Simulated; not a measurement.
# VMoS4: a trial structure relaxed

Where does this trial cell of VMoS4 go when cell and atoms are let free?

Computed with an electronic-structure code (DFT PBE, scalar-relativistic, plane waves, PAW, unless a step's input says otherwise).

2 further runs of the same task are left out: 2 that didn't finish.

### Step 1. The starting structure

Symmetry: P-6m2, No. 187, hexagonal system. The conventional cell has a = 3.326 Å, b = 3.326 Å, c = 13.180 Å, α = 90.00°, β = 90.00°, γ = 120.00°. V (site symmetry -6m2) is surrounded by 6 S at 2.46 Å. Mo (site symmetry -6m2) has 6 S at 2.46 Å as nearest neighbours. S (site symmetry 3m) has 3 V at 2.46 Å as nearest neighbours. S (site symmetry 3m) is surrounded by 3 Mo at 2.46 Å.

Coordinates:

```cif
data_structure
_symmetry_space_group_name_H-M 'P-6m2'
_symmetry_Int_Tables_number 187
_cell_length_a 3.3263
_cell_length_b 3.3263
_cell_length_c 13.1803
_cell_angle_alpha 90.000
_cell_angle_beta 90.000
_cell_angle_gamma 120.000
_cell_volume 126.29
loop_
_atom_site_label
_atom_site_type_symbol
_atom_site_symmetry_multiplicity
_atom_site_Wyckoff_symbol
_atom_site_fract_x
_atom_site_fract_y
_atom_site_fract_z
_atom_site_occupancy
V1 V 1 f 0.66667 0.33333 0.50000 1
Mo1 Mo 1 c 0.33333 0.66667 0.00000 1
S1 S 2 h 0.33333 0.66667 0.61723 1
S2 S 2 i 0.66667 0.33333 0.11723 1
```

The start is an ordering of an alloy on its end members' structure types: elements ordered on the sites of the VS2 type, V/Mo on V (P-6m2, No. 187).

### Step 2. Probe: one point on a coarse mesh

Input file input.yaml:

```yaml
crystal:
  lattice:
    - [3.32626583, 0.0, 0.0]
    - [-1.66313292, 2.88063071, 0.0]
    - [0.0, 0.0, 13.18034032]
  atoms:
    - { symbol: V, position: [0.66666667, 0.33333333, 0.5], spin: 2.0 }
    - { symbol: Mo, position: [0.33333333, 0.66666667, 0.0], spin: 1.0 }
    - { symbol: S, position: [0.33333333, 0.66666667, 0.61723107] }
    - { symbol: S, position: [0.66666667, 0.33333333, 0.11723107] }
    - { symbol: S, position: [0.33333333, 0.66666667, 0.38276893] }
    - { symbol: S, position: [0.66666667, 0.33333333, 0.88276893] }
basis:
  ecutwfc: 420
kpoints:
  mp_grid: { grid: [6, 6, 2] }
hamiltonian:
  xc: pbe
scf:
  occupations: { method: gaussian, width: 0.1 }
  lower_state_search: "off"
output:
  forces: true
  stress: true
  eigenvalues: true
  populations: true
magnetization:
  spin_polarized: true
```

Started as:

```sh
dft run input.yaml --threads 1 --pin off --max-ram 2560MiB --backend cpu --events-out ev --progress --plain --runs-dir out
```

Output (excerpt; [...] marks lines left out):

```text
[...]
SCF converged after 22 iterations
an eigenvalue changed by more than its tolerance at an iteration that met the thresholds in force, so the SCF went on 1 time: the last check found none over its tolerance
Magnetization: 0.9562 μB (25.9781 up, 25.0219 down)
Absolute magnetization: 1.3483 μB (∫|ρ↑−ρ↓|, with the PAW one-centre terms)
Spin contamination: 0.0447 ħ² per cell (⟨S²⟩ above its minimum at these occupations)
Per-site moments (μB) at R_I (Å): [(0.9277301628258806, 1.0167509239809278), (-0.004735173690180551, 1.016750923980928), (-0.0733159703941952, 1.0167509239809278), (-0.00050539546994633, 1.016750923980928), (-0.07331597039419528, 1.0167509239809278), (-0.0005053954699469142, 1.016750923980928)]
Free energy (F): -11481.582239 eV
[...]
E sigma→0 (E₀):  -11481.579945 eV
Entropy (-TS):   -0.004587 eV (-0.764 meV/atom)
Fermi energy:    7.339757 eV
[...]
--- Forces (eV/Å), atoms counted from 1 ---
  atom   1  V      0.00000000     0.00000000     0.00000000
  atom   2  Mo    -0.00000000    -0.00000000     0.00000000
  atom   3  S     -0.00000000     0.00000000    -1.25559817
  atom   4  S     -0.00000000    -0.00000000    -0.48178627
  atom   5  S     -0.00000000     0.00000000     1.25559817
  atom   6  S     -0.00000000    -0.00000000     0.48178627
[...]
--- Stress (GPa, compression-positive) ---
       -9.901617      -0.000000       0.000000
        0.000000      -9.901617       0.000000
        0.000000       0.000000      -6.489817
  P = ⅓ Tr σ = -8.7644 GPa (-87.644 kbar)
--- Band table (eV; the first three rows and the last of 28) ---
[...]
--- Löwdin populations: 6 sites ---
  site symbol       q [e]    m [muB]
     0      V     12.2388     1.1742
     1     Mo     13.5961    -0.0058
     2      S      6.2952    -0.1168
     3      S      6.0954    -0.0009
     4      S      6.2952    -0.1168
     5      S      6.0954    -0.0009
  spilling = 0.007524 (of n_electrons = 51.000000)
```

Wall time 26 s (1 thread of Intel Xeon at 2.70GHz, shared host); peak memory 0.44 GiB.

Per atom:

```tsv
atom	moment in the atom's sphere (μB)	Löwdin electrons
V1	0.93	12.24
Mo2	0.00	13.60
S3	-0.07	6.30
S4	0.00	6.10
S5	-0.07	6.30
S6	0.00	6.10
```

The Löwdin counts miss 0.38 of the 51 electrons, which the atomic orbitals do not span, so they are no charges.

From the probe: pressure -8.8 GPa, largest force 1.26 eV/Å, gap on this mesh none (metal). A guess like this is first relaxed loosely on the coarse mesh.

### Step 3. Coarse relaxation

input.yaml: that of step 2 with these lines changed.

```diff
@@ -28 +28,6 @@
   spin_polarized: true
+relax:
+  adjacent_minimum: "off"
+  f_tol: 0.04
+  max_steps: 70
+  cell: { stress_tol: 0.4 }
```

Started as:

```sh
dft run input.yaml --threads 1 --pin off --max-ram 2560MiB --backend cpu --events-out ev --progress --plain --runs-dir out
```

Output:

```text
Warning: RAYON_NUM_THREADS=1 ignored (pool sized by the plan → 1); use --threads N
Engine: dft, x86_64-unknown-linux-gnu
Pseudopotentials: kind: paw
Pseudopotential: V, paw, valence charge 13, recommended cutoff 420 eV (normal), V.paw
Pseudopotential: Mo, paw, valence charge 14, recommended cutoff 420 eV (normal), Mo.paw
Pseudopotential: S, paw, valence charge 6, recommended cutoff 420 eV (normal), S.paw
Functional definition: PBE
  parameter kappa = 0.804
  parameter beta = 0.06672455060314922
  exchange = pbe_x(kappa = kappa, mu = beta*pi^2/3)
  correlation = pbe_c(beta = beta)
Crystal: 6 atoms, lattice volume = 126.291 Å³
Basis set: ecut = 420 eV, 2517 PW (Γ), exchange–correlation on 48×48×180 points (8 copies of the dense FFT grid, shifted against one another)
Bands: 33, of which v1, the nominal top of the filled ones, is band 26 counted from 1 (25 counted from 0)
Symmetry: 12 space group operations
Space group: P-6m2 (ITA 187), of the structure as read, at distance tolerance 5.0e-5 Å
Magnetic group: BNS 187.209 (UNI 1439), of the structure as read, at distance tolerance 5.0e-5 Å
k-points: 14 of 72 (time reversal used)
Non-local potential: V, projectors of the file, l = 0: 3, l = 1: 2, l = 2: 3, l = 3: 1
Non-local potential: Mo, projectors of the file, l = 0: 3, l = 1: 2, l = 2: 2, l = 3: 1
Non-local potential: S, projectors of the file, l = 0: 2, l = 1: 2, l = 2: 2
PAW form: soft (Blöchl's): semilocal exchange-correlation on the pseudo side does not see the compensation charge
PAW one-centre angular grid: V, 590 points (default); XC on 64 Gauss nodes
PAW one-centre angular grid: Mo, 590 points (default); XC on 64 Gauss nodes
PAW one-centre angular grid: S, 110 points (default); XC on 64 Gauss nodes
Starting moments: Σ|m| = 3 μB on 2 of 6 sites
Initial wavefunctions: pseudopotential atomic-orbital guess
Functional: x = pbe(κ = 0.804, μ = 0.2195149727645171), c = pbe(β = 0.06672455060314922)
SCF iter   1: F=—  HF=-11490.371795 eV  |F-HF|=—  |Δ(HF+E_count)|=         —  Δρ=9.79e-2 (↑9.79e-2 ↓8.95e-2)  dr2=2.24e2  dr2_m=4.89e-1  M=1.639 μB ∫|m|=2.037 μB  β_m=0.30  ethr=3.10e-3  ⟨swp⟩=6.7  Hψ=3951  notcnv=0
preconditioner: auto → Kerker (q_TF=auto, 2.346 Å⁻¹)  [metal: Δε(μ)=0.082 eV  Ē_g=7.415 eV  σ=0.100 eV  W_gap=0.40  n_scr=26 (ndim 8)  ℏωp=19.5 eV  f_vac=0.034  D(μ)=4.57/eV (n_scr^D=40)]
spin=Collinear: Kerker preconditioning applied to the charge; magnetization (m = ρ↑ − ρ↓) channel mixes plain (no charge-response kernel on spin).
SCF iter   2: F=—  HF=-11484.339490 eV  |F-HF|=—  |Δ(HF+E_count)|=    6.03e0  Δρ=8.73e-2 (↑8.73e-2 ↓2.82e-2)  dr2=1.65e1  dr2_m=1.46e0  M=0.899 μB ∫|m|=1.291 μB  β_m=0.30  ethr=3.10e-3  ⟨swp⟩=3.8  Hψ=2217  notcnv=0  defer=61
SCF iter   3: F=—  HF=-11482.004029 eV  |F-HF|=—  |Δ(HF+E_count)|=    2.34e0  Δρ=3.47e-2 (↑3.47e-2 ↓1.71e-2)  dr2=3.82e0  dr2_m=5.14e-1  M=0.892 μB ∫|m|=1.456 μB  β_m=0.30  ethr=3.10e-3  ⟨swp⟩=3.1  Hψ=2182  notcnv=0  defer=57
SCF iter   4: F=—  HF=-11481.877103 eV  |F-HF|=—  |Δ(HF+E_count)|=   1.27e-1  Δρ=2.99e-2 (↑1.29e-2 ↓2.99e-2)  dr2=7.89e0  dr2_m=1.97e-1  M=0.750 μB ∫|m|=1.487 μB  β_m=0.30  ethr=3.10e-3  ⟨swp⟩=2.5  Hψ=1845  notcnv=0  defer=60
SCF iter   5: F=—  HF=-11482.057440 eV  |F-HF|=—  |Δ(HF+E_count)|=   1.80e-1  Δρ=3.46e-2 (↑3.46e-2 ↓1.80e-2)  dr2=4.27e0  dr2_m=1.57e-1  M=0.933 μB ∫|m|=1.339 μB  β_m=0.30  ethr=3.10e-3  ⟨swp⟩=3.3  Hψ=2199  notcnv=0  defer=43
SCF iter   6: F=—  HF=-11484.469554 eV  |F-HF|=—  |Δ(HF+E_count)|=    2.41e0  Δρ=9.27e-2 (↑8.96e-2 ↓9.27e-2)  dr2=8.58e1  dr2_m=3.02e-2  M=0.835 μB ∫|m|=1.564 μB  β_m=0.30  ethr=3.10e-3  ⟨swp⟩=3.3  Hψ=2649  notcnv=0  defer=37
SCF iter   7: F=—  HF=-11482.153801 eV  |F-HF|=—  |Δ(HF+E_count)|=    2.32e0  Δρ=3.37e-2 (↑3.37e-2 ↓2.11e-2)  dr2=5.74e0  dr2_m=7.05e-2  M=0.935 μB ∫|m|=1.245 μB  β_m=0.30  ethr=3.10e-3  ⟨swp⟩=3.4  Hψ=2478  notcnv=0  defer=56
SCF iter   8: F=—  HF=-11481.636019 eV  |F-HF|=—  |Δ(HF+E_count)|=   5.18e-1  Δρ=1.05e-2 (↑1.05e-2 ↓9.31e-3)  dr2=7.54e-1  dr2_m=1.57e-2  M=0.951 μB ∫|m|=1.321 μB  β_m=0.30  ethr=3.10e-3  ⟨swp⟩=2.1  Hψ=1303  notcnv=0  defer=57
Mixer restart at iter 8: flushing history
spin-set hold released at iteration 8 (site moments contracting): the magnetisation degrees of freedom join the quasi-Newton model from the next iteration; the mixer history was flushed
SCF iter   9: F=—  HF=-11481.579126 eV  |F-HF|=—  |Δ(HF+E_count)|=   5.69e-2  Δρ=4.81e-3 (↑4.69e-3 ↓4.81e-3)  dr2=9.42e-2  dr2_m=8.79e-3  M=0.961 μB ∫|m|=1.368 μB  β_m=0.28  ethr=1.48e-3  ⟨swp⟩=2.3  Hψ=1199  notcnv=0  defer=59
SCF iter  10: F=—  HF=-11481.576903 eV  |F-HF|=—  |Δ(HF+E_count)|=   2.22e-3  Δρ=3.48e-3 (↑2.39e-3 ↓3.48e-3)  dr2=4.32e-2  dr2_m=5.65e-3  M=0.965 μB ∫|m|=1.356 μB  β_m=0.47  ethr=1.85e-4  ⟨swp⟩=2.2  Hψ=1212  notcnv=0  defer=57
SCF iter  11: F=—  HF=-11481.582219 eV  |F-HF|=—  |Δ(HF+E_count)|=   5.32e-3  Δρ=1.38e-3 (↑9.98e-4 ↓1.38e-3)  dr2=1.91e-2  dr2_m=8.18e-4  M=0.971 μB ∫|m|=1.356 μB  β_m=0.57  ethr=8.47e-5  ⟨swp⟩=2.0  Hψ=1141  notcnv=0  defer=57
SCF iter  12: F=—  HF=-11481.582901 eV  |F-HF|=—  |Δ(HF+E_count)|=   6.82e-4  Δρ=4.00e-4 (↑4.00e-4 ↓3.82e-4)  dr2=6.83e-3  dr2_m=2.40e-5  M=0.970 μB ∫|m|=1.355 μB  β_m=0.69  ethr=3.75e-5  ⟨swp⟩=2.4  Hψ=1147  notcnv=0  defer=49
SCF iter  13: F=—  HF=-11481.582647 eV  |F-HF|=—  |Δ(HF+E_count)|=   2.54e-4  Δρ=4.83e-4 (↑4.83e-4 ↓3.38e-4)  dr2=4.63e-3  dr2_m=1.17e-5  M=0.967 μB ∫|m|=1.361 μB  β_m=0.75  ethr=1.34e-5  ⟨swp⟩=1.5  Hψ=1047  notcnv=0  defer=49
SCF iter  14: F=—  HF=-11481.582180 eV  |F-HF|=—  |Δ(HF+E_count)|=   4.67e-4  Δρ=3.04e-4 (↑3.04e-4 ↓1.39e-4)  dr2=5.40e-4  dr2_m=3.27e-5  M=0.960 μB ∫|m|=1.365 μB  β_m=0.88  ethr=9.07e-6  ⟨swp⟩=1.2  Hψ=889  notcnv=0  defer=49
SCF iter  15: F=—  HF=-11481.582227 eV  |F-HF|=—  |Δ(HF+E_count)|=   4.72e-5  Δρ=1.12e-4 (↑4.41e-5 ↓1.12e-4)  dr2=6.94e-5  dr2_m=2.38e-6  M=0.957 μB ∫|m|=1.353 μB  β_m=0.94  ethr=1.06e-6  ⟨swp⟩=2.1  Hψ=1204  notcnv=0  defer=48
SCF iter  16: F=—  HF=-11481.582240 eV  |F-HF|=—  |Δ(HF+E_count)|=   1.25e-5  Δρ=5.20e-5 (↑5.20e-5 ↓4.25e-5)  dr2=3.34e-5  dr2_m=1.56e-7  M=0.957 μB ∫|m|=1.349 μB  β_m=0.97  ethr=1.36e-7  ⟨swp⟩=2.1  Hψ=1211  notcnv=0  defer=48
SCF iter  17: F=—  HF=-11481.582239 eV  |F-HF|=—  |Δ(HF+E_count)|=   2.70e-7  Δρ=4.01e-5 (↑4.01e-5 ↓3.06e-5)  dr2=1.47e-5  dr2_m=5.00e-8  M=0.956 μB ∫|m|=1.348 μB  β_m=0.84  ethr=6.55e-8  ⟨swp⟩=1.0  Hψ=897  notcnv=0  defer=48
SCF iter  18: F=—  HF=-11481.582239 eV  |F-HF|=—  |Δ(HF+E_count)|=   6.05e-7  Δρ=1.57e-5 (↑1.57e-5 ↓1.13e-5)  dr2=1.32e-6  dr2_m=9.65e-9  M=0.956 μB ∫|m|=1.348 μB  β_m=0.92  ethr=2.88e-8  ⟨swp⟩=2.0  Hψ=994  notcnv=0  defer=48
SCF iter  19: F=—  HF=-11481.582239 eV  |F-HF|=—  |Δ(HF+E_count)|=   6.56e-8  Δρ=4.27e-6 (↑4.27e-6 ↓3.97e-6)  dr2=3.07e-7  dr2_m=7.61e-10  M=0.956 μB ∫|m|=1.348 μB  β_m=0.88  ethr=2.59e-9  ⟨swp⟩=2.0  Hψ=1046  notcnv=0  defer=48
SCF iter  20: F=—  HF=-11481.582239 eV  |F-HF|=—  |Δ(HF+E_count)|=   2.46e-9  Δρ=2.99e-6 (↑2.99e-6 ↓2.58e-6)  dr2=1.02e-7  dr2_m=2.11e-10  M=0.956 μB ∫|m|=1.348 μB  β_m=0.90  ethr=1.96e-10  ⟨swp⟩=10.2  Hψ=3346  notcnv=0
iter 21 did not close the SCF: its close was put off until two iterations running show no level that it waits for move by more than its bar (scf_convergence_deferred on its scf_iter line)
SCF iter  21: F=-11481.582239 eV  HF=-11481.582239 eV  |F-HF|=6.09e-9  |Δ(HF+E_count)|=   1.84e-9  Δρ=8.15e-7 (↑8.15e-7 ↓6.52e-7)  dr2=7.31e-9  dr2_m=1.60e-11  M=0.956 μB ∫|m|=1.348 μB  β_m=0.86  ethr=1.96e-10  ⟨swp⟩=3.0  Hψ=2161  notcnv=0
iter 22 did not close the SCF: its close was put off until two iterations running show no level that it waits for move by more than its bar (scf_convergence_deferred on its scf_iter line)
SCF iter  22: F=-11481.582239 eV  HF=-11481.582239 eV  |F-HF|=1.22e-10  |Δ(HF+E_count)|=  8.91e-11  Δρ=1.49e-7 (↑1.49e-7 ↓1.10e-7)  dr2=2.12e-10  dr2_m=3.26e-12  M=0.956 μB ∫|m|=1.348 μB  β_m=0.83  ethr=1.43e-11  ⟨swp⟩=1.3  Hψ=2172  notcnv=0
SCF iter  23: F=-11481.582239 eV  HF=-11481.582239 eV  |F-HF|=0.00e0  |Δ(HF+E_count)|=  2.73e-11  Δρ=6.22e-8 (↑6.22e-8 ↓5.07e-8)  dr2=2.30e-11  dr2_m=1.57e-12  M=0.956 μB ∫|m|=1.348 μB  ethr=1.00e-12  ⟨swp⟩=1.0  Hψ=2041  notcnv=0
SCF 1 converged in 23 iterations: F = -11481.582239 eV  dr2 = 2.30e-11
relax step   1: F+E_penalty+E_count = -11481.58223876 eV  Δ(F+E_penalty+E_count) = +0.000e0 eV  max|allowed force component| = 1.256e0 eV/Å  Δτ_max = 0.0000 Å  P = -8.764 GPa  Ω = 126.291 Å³  (23 SCF iters, dr2 threshold 1.00e-7 eV, accepted)
[... 24 lines left out ...]
relax step   2: F+E_penalty+E_count = -11481.98883924 eV  Δ(F+E_penalty+E_count) = -4.066e-1 eV  max|allowed force component| = 3.158e-1 eV/Å  Δτ_max = 0.0398 Å  P = +0.023 GPa  Ω = 114.552 Å³  energy of the carried Pulay correction = +1.194e-3 eV  (14 SCF iters, dr2 threshold 6.00e-7 eV, accepted)
[... 19 lines left out ...]
relax step   3: F+E_penalty+E_count = -11482.00486543 eV  Δ(F+E_penalty+E_count) = -1.603e-2 eV  max|allowed force component| = 1.785e-1 eV/Å  Δτ_max = 0.0485 Å  P = +0.459 GPa  Ω = 117.578 Å³  energy of the carried Pulay correction = +8.752e-4 eV  (11 SCF iters, dr2 threshold 6.00e-7 eV, accepted)
[... 17 lines left out ...]
relax step   4: F+E_penalty+E_count = -11482.00839311 eV  Δ(F+E_penalty+E_count) = -3.528e-3 eV  max|allowed force component| = 2.522e-3 eV/Å  Δτ_max = 0.0059 Å  P = +0.045 GPa  Ω = 117.715 Å³  energy of the carried Pulay correction = +8.609e-4 eV  (9 SCF iters, dr2 threshold 6.00e-7 eV, accepted)
[... 11 lines left out ...]
relax step   5: F+E_penalty+E_count = -11482.00751390 eV  Δ(F+E_penalty+E_count) = +8.792e-4 eV  max|allowed force component| = 2.810e-3 eV/Å  Δτ_max = 0.0000 Å  P = +0.051 GPa  Ω = 117.715 Å³  stress off target by 2.46e-1 GPa  SCF on the basis re-selected at this cell (its energy is not comparable with the rows above)  (6 SCF iters)
basis re-selected at this cell: Δ(F+E_penalty+E_count) = +8.792e-4 eV, ΔP = +0.005 GPa vs the last step (what re-selecting the basis moved, of the pressure what is left beyond the Pulay correction that the steps carried, after the strain that the cell walked since its last selection, with what the two solves' SCF thresholds leave and, on support functions, any second-order correction that the steps lacked; it is no measure of the basis error at this ecutwfc). This SCF's stress stands 2.46e-1 GPa from its target on what of the cell is left free (relax.cell.stress_tol is 4.00e-1 GPa) and its largest allowed force component is 2.81e-3 eV/Å (relax.f_tol is 4.00e-2 eV/Å): within both
SCF converged after 6 iterations
Magnetization: 0.9181 μB (25.9590 up, 25.0410 down)
Absolute magnetization: 1.1167 μB (∫|ρ↑−ρ↓|, with the PAW one-centre terms)
Spin contamination: 0.0241 ħ² per cell (⟨S²⟩ above its minimum at these occupations)
Per-site moments (μB) at R_I (Å): [(0.771242297328621, 0.9754553616005551), (-0.001800441079132219, 0.9951179030096898), (-0.030823922217081173, 0.9754553616005556), (-6.627790804264172e-5, 0.9951179030096898), (-0.030823922217081325, 0.9754553616005551), (-6.627790804273924e-5, 0.99511790300969)]
Free energy (F): -11482.007514 eV
Harris-Foulkes:  -11482.007514 eV  (|F-HF|=8.73e-11)
Internal energy: -11482.000885 eV  (E = F + TS)
E sigma→0 (E₀):  -11482.004199 eV
Entropy (-TS):   -0.006629 eV (-1.105 meV/atom)
Fermi energy:    8.018921 eV
--- Per-component energies (eV) ---
  E_band       = -461.834834
  E_kinetic    = 1204.683072
  E_local      = -4881.242312  (includes V_loc(G=0)·N_el)
  E_nonlocal   = 209.431258
  E_hartree    = 2054.982756
  E_xc         = -702.918013
  E_vxc        = -744.861886  (∫ρ·V_xc dr)
  E_paw        = -6714.123381  (= ΣΔE_a)
  E_vpaw       = -359.810395  (= ΣTr[D̂ρ^β])
  E_aug_tail   = 0.000315  (compensation charges beyond the density's cutoff)
  E_ewald      = -2652.814580
  E_smearing   = -0.006629  (= −TS)
  E_closure    = -0.000000  (closes the sum)
  Σ components = -11482.007514   (vs F -11482.007514, Δ=0.00e0)
--- Forces (eV/Å), atoms counted from 1 ---
  atom   1  V     -0.00000000    -0.00000000     0.00000000
  atom   2  Mo    -0.00000000    -0.00000000     0.00000000
  atom   3  S     -0.00000000     0.00000000     0.00280999
  atom   4  S      0.00000000    -0.00000000     0.00164257
  atom   5  S     -0.00000000     0.00000000    -0.00280999
  atom   6  S      0.00000000    -0.00000000    -0.00164257
  max |Σ_I F_I| component: 3.53e-17 eV/Å
--- Stress (GPa, compression-positive) ---
       -0.046995       0.000000       0.000000
        0.000000      -0.046995       0.000000
        0.000000       0.000000       0.246085
  P = ⅓ Tr σ = 0.0507 GPa (0.507 kbar)
--- Band table (eV; the first three rows and the last of 28) ---
  k-point 0 ↑: bands = ["-56.7698", "-53.0914", "-30.5920", "-30.5920", "-30.5303", "-27.2309", "-27.0201", "-27.0201", "-6.2995", "-6.0977", "-5.0006", "-4.7481", "2.0979", "2.7815", "5.1674", "5.1674", "5.6678", "5.8182", "5.8182", "6.2702", "6.2702", "6.8804", "6.8804", "7.0051", "7.6569", "8.2807", "10.4909", "10.4909", "10.5374", "10.5374", "10.6317", "10.6317", "10.7942"]
[... 3 lines left out ...]
--- Relaxed structure (4 steps of the walk, 4 accepted, 1 SCFs on fresh bases) ---
  F+E_penalty+E_count = -11482.00751390 eV   max|allowed force component| = 2.810e-3 eV/Å   (the final SCF, on the basis selected at the relaxed cell)
  cell:  # Å, volume = 117.7154 Å³
    - [3.1860921620371663, 2.765099467177386e-9, 0.0]
    - [-1.5930460834132296, 2.759236749740123, 0.0]
    - [0.0, 0.0, 13.39016354514663]
  atoms:
    - { symbol: V, position: [0.6666666666666665, 0.33333333333333337, 0.5] }
    - { symbol: Mo, position: [0.33333333333333326, 0.6666666666666665, 1.0967872312475609e-20] }
    - { symbol: S, position: [0.33333333333333326, 0.6666666666666665, 0.6109788157131208] }
    - { symbol: S, position: [0.6666666666666665, 0.33333333333333337, 0.11656038524412553] }
    - { symbol: S, position: [0.33333333333333326, 0.6666666666666665, 0.3890211842868792] }
    - { symbol: S, position: [0.6666666666666665, 0.33333333333333337, 0.8834396147558744] }
--- Löwdin populations: 6 sites ---
  site symbol       q [e]    m [muB]
     0      V     12.3290     1.0116
     1     Mo     13.6640    -0.0021
     2      S      6.2371    -0.0580
     3      S      6.0607    -0.0003
     4      S      6.2371    -0.0580
     5      S      6.0607    -0.0003
  spilling = 0.008067 (of n_electrons = 51.000000)
```

Run time: 76 s. Hardware: 1 thread of Intel Xeon at 2.70GHz, shared host; peak memory 0.46 GiB.

The steps of the relaxation:

```csv
step,energy from step 1 (eV/cell),largest force component (eV/Å),pressure (GPa),volume (Å³)
1,0.0000,1.2556,-8.76,126.29
2,-0.4066,0.3158,0.02,114.55
3,-0.4226,0.1785,0.46,117.58
4,-0.4262,0.0025,0.05,117.72
5,-0.4253,0.0028,0.05,117.72
```

Step 1 is the start. Step 5 repeats the geometry before it on a plane-wave basis chosen anew for that cell, so its energy need not be comparable with the rows above.

|  | before | after | change |
| --- | --- | --- | --- |
| a (Å) | 3.326 | 3.186 | -4.2 % |
| b (Å) | 3.326 | 3.186 | -4.2 % |
| c (Å) | 13.180 | 13.390 | +1.6 % |
| volume (Å³/atom) | 21.05 | 19.62 | -6.8 % |
| shortest distance (Å) | 2.465 | 2.365 | -4.1 % |
| space group (0.01 Å) | P-6m2 | P-6m2 | same |

The run keeps the 12 symmetry operations of the start, so it could not have lowered the symmetry.

By site:

```tsv
atom	moment in the atom's sphere (μB)	Löwdin electrons
V1	0.77	12.33
Mo2	0.00	13.66
S3	-0.03	6.24
S4	0.00	6.06
S5	-0.03	6.24
S6	0.00	6.06
```

The Löwdin counts miss 0.41 of the 51 electrons, which the atomic orbitals do not span, so they are no charges.

(Part 1 of 2 ends here.)
